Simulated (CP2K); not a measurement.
Set up this calculation in CP2K 2026.2, as the native input.

| Quantity | Value |
| --- | --- |
| Task | single point |
| Functional | PBE |
| Potentials or basis | POTENTIAL_UZH Sn GTH-PBE-q4, Ga GTH-PBE-q13, Ca GTH-PBE-q10, H GTH-PBE-q1; TZVP-MOLOPT-PBE-GTH basis |
| Density cutoff | 7483 eV |
| k mesh | 5 × 5 × 5 |
| Occupations | fermi-dirac, width 0.05 eV |
| Spin | no spin polarisation |
| SCF solver | diagonalisation with k points |
| Quickstep method | GPW |
| EPS_DEFAULT | 1.0E-10 |
| EPS_SCF | 1.0E-6 |
| MAX_SCF | 100 |
| SCF_GUESS | ATOMIC |
| k points reduced by the point group | yes |
| Mesh centred on Gamma | yes |
| CHOLESKY | OFF |
| EPS_EIGVAL | 1.0E-7 |
| MIXING METHOD | BROYDEN_MIXING |
| MIXING ALPHA | 0.4 |
| NBUFFER | 8 |
| NGRIDS | 5 |
| ADDED_MOS | [14] |
| REL_CUTOFF (Ry) | 60 Ry |
| MIXING BETA (1/bohr) | 1.5 1/bohr |
| CUTOFF of the grids | 550 Ry |

CaGaSnH:

```
Sn Ga Ca H
1.0
     4.47290    0.00000    0.00000
    -2.23645    3.79769    0.00000
     0.00000    0.00000    4.96790
Sn Ga Ca H
1 1 1 1
Cartesian
  2.2365 1.2659 2.2182
  0.0000 0.0000 3.0622
  0.0000 2.5318 0.0000
  0.0000 0.0000 4.7891
```

The cell isn't the ideal one: strain = 0.02.

One way to write it, as run:

cagasnh_scf.inp

```
&GLOBAL
  PROJECT cagasnh_scf
  RUN_TYPE ENERGY_FORCE
  PRINT_LEVEL LOW
&END GLOBAL
&FORCE_EVAL
  METHOD QS
  STRESS_TENSOR ANALYTICAL
  &DFT
    BASIS_SET_FILE_NAME BASIS_MOLOPT_UZH
    POTENTIAL_FILE_NAME POTENTIAL_UZH
    &MGRID
      CUTOFF 550
      REL_CUTOFF 60
      NGRIDS 5
    &END MGRID
    &QS
      METHOD GPW
      EPS_DEFAULT 1.0E-10
    &END QS
    &KPOINTS
      SCHEME MONKHORST-PACK 5 5 5
      GAMMA_CENTERED T
      SYMMETRY T
      SYMMETRY_BACKEND SPGLIB
    &END KPOINTS
    &SCF
      SCF_GUESS ATOMIC
      EPS_SCF 1.0E-6
      MAX_SCF 100
      ADDED_MOS 14
      CHOLESKY OFF
      EPS_EIGVAL 1.0E-7
      &DIAGONALIZATION ON
        ALGORITHM STANDARD
      &END DIAGONALIZATION
      &MIXING ON
        METHOD BROYDEN_MIXING
        ALPHA 0.4
        BETA 1.5
        NBUFFER 8
      &END MIXING
      &SMEAR ON
        METHOD FERMI_DIRAC
        ELECTRONIC_TEMPERATURE [K] 580.226
      &END SMEAR
    &END SCF
    &XC
      &XC_FUNCTIONAL
        &GGA_X_PBE
        &END GGA_X_PBE
        &GGA_C_PBE
        &END GGA_C_PBE
      &END XC_FUNCTIONAL
    &END XC
    &PRINT
      &KPOINTS ON
      &END KPOINTS
      &MULLIKEN ON
      &END MULLIKEN
      &MO ON
        ENERGIES T
        OCCUPATION_NUMBERS T
        &EACH
          QS_SCF 0
        &END EACH
        ADD_LAST NUMERIC
      &END MO
      &E_DENSITY_CUBE ON
        STRIDE 2
      &END E_DENSITY_CUBE
      &V_HARTREE_CUBE ON
        STRIDE 2
      &END V_HARTREE_CUBE
      &ELF_CUBE ON
        STRIDE 2
      &END ELF_CUBE
    &END PRINT
  &END DFT
  &SUBSYS
    &CELL
      ABC 4.4729040000 4.4072896238 4.9679000000
      ALPHA_BETA_GAMMA 90.0000000000 90.0000000000 120.4937151487
      PERIODIC XYZ
    &END CELL
    &COORD
      Sn  2.2364520002 1.2658982001 2.2181673500
      Ga  0.0000000000 0.0000000000 3.0622135600
      Ca  -0.0000000002 2.5317964006 0.0000000000
      H   0.0000000000 0.0000000000 4.7890556000
    &END COORD
    &KIND Sn
      BASIS_SET TZVP-MOLOPT-PBE-GTH-q4
      POTENTIAL GTH-PBE-q4
    &END KIND
    &KIND Ga
      BASIS_SET TZVP-MOLOPT-PBE-GTH-q13
      POTENTIAL GTH-PBE-q13
    &END KIND
    &KIND Ca
      BASIS_SET TZVP-MOLOPT-PBE-GTH-q10
      POTENTIAL GTH-PBE-q10
    &END KIND
    &KIND H
      BASIS_SET TZVP-MOLOPT-PBE-GTH-q1
      POTENTIAL GTH-PBE-q1
    &END KIND
    &PRINT
      &ATOMIC_COORDINATES ON
      &END ATOMIC_COORDINATES
      &CELL ON
      &END CELL
    &END PRINT
  &END SUBSYS
  &PRINT
    &FORCES ON
    &END FORCES
    &STRESS_TENSOR ON
    &END STRESS_TENSOR
  &END PRINT
&END FORCE_EVAL
```

Potentials or basis: POTENTIAL_UZH Sn GTH-PBE-q4, Ga GTH-PBE-q13, Ca GTH-PBE-q10, H GTH-PBE-q1; TZVP-MOLOPT-PBE-GTH basis.

Run with:

```bash
$ OMP_NUM_THREADS=1 cp2k.psmp -i cagasnh_scf.inp -o cagasnh_scf.out
```

It gave:

* Pressure: -0.4 GPa
* Band gap on the k mesh: 0.15 eV, indirect (least direct gap 0.88 eV)
* Mulliken charges: Sn -0.07; Ga -0.55; Ca +0.82; H -0.20 e

Caveat: Mulliken charges move with the basis; spin-orbit coupling is left out, which moves the levels of the heavy elements; an odd mesh through Γ misses points on the zone boundary, where band edges often lie; the basis of atomic orbitals isn't converged, which shifts pressures, moduli and gaps.

It took 66 s on 1 thread of Intel(R) Xeon(R) Platinum 8488C (Sapphire Rapids), with other jobs on the host, peak memory 0.47 GiB.
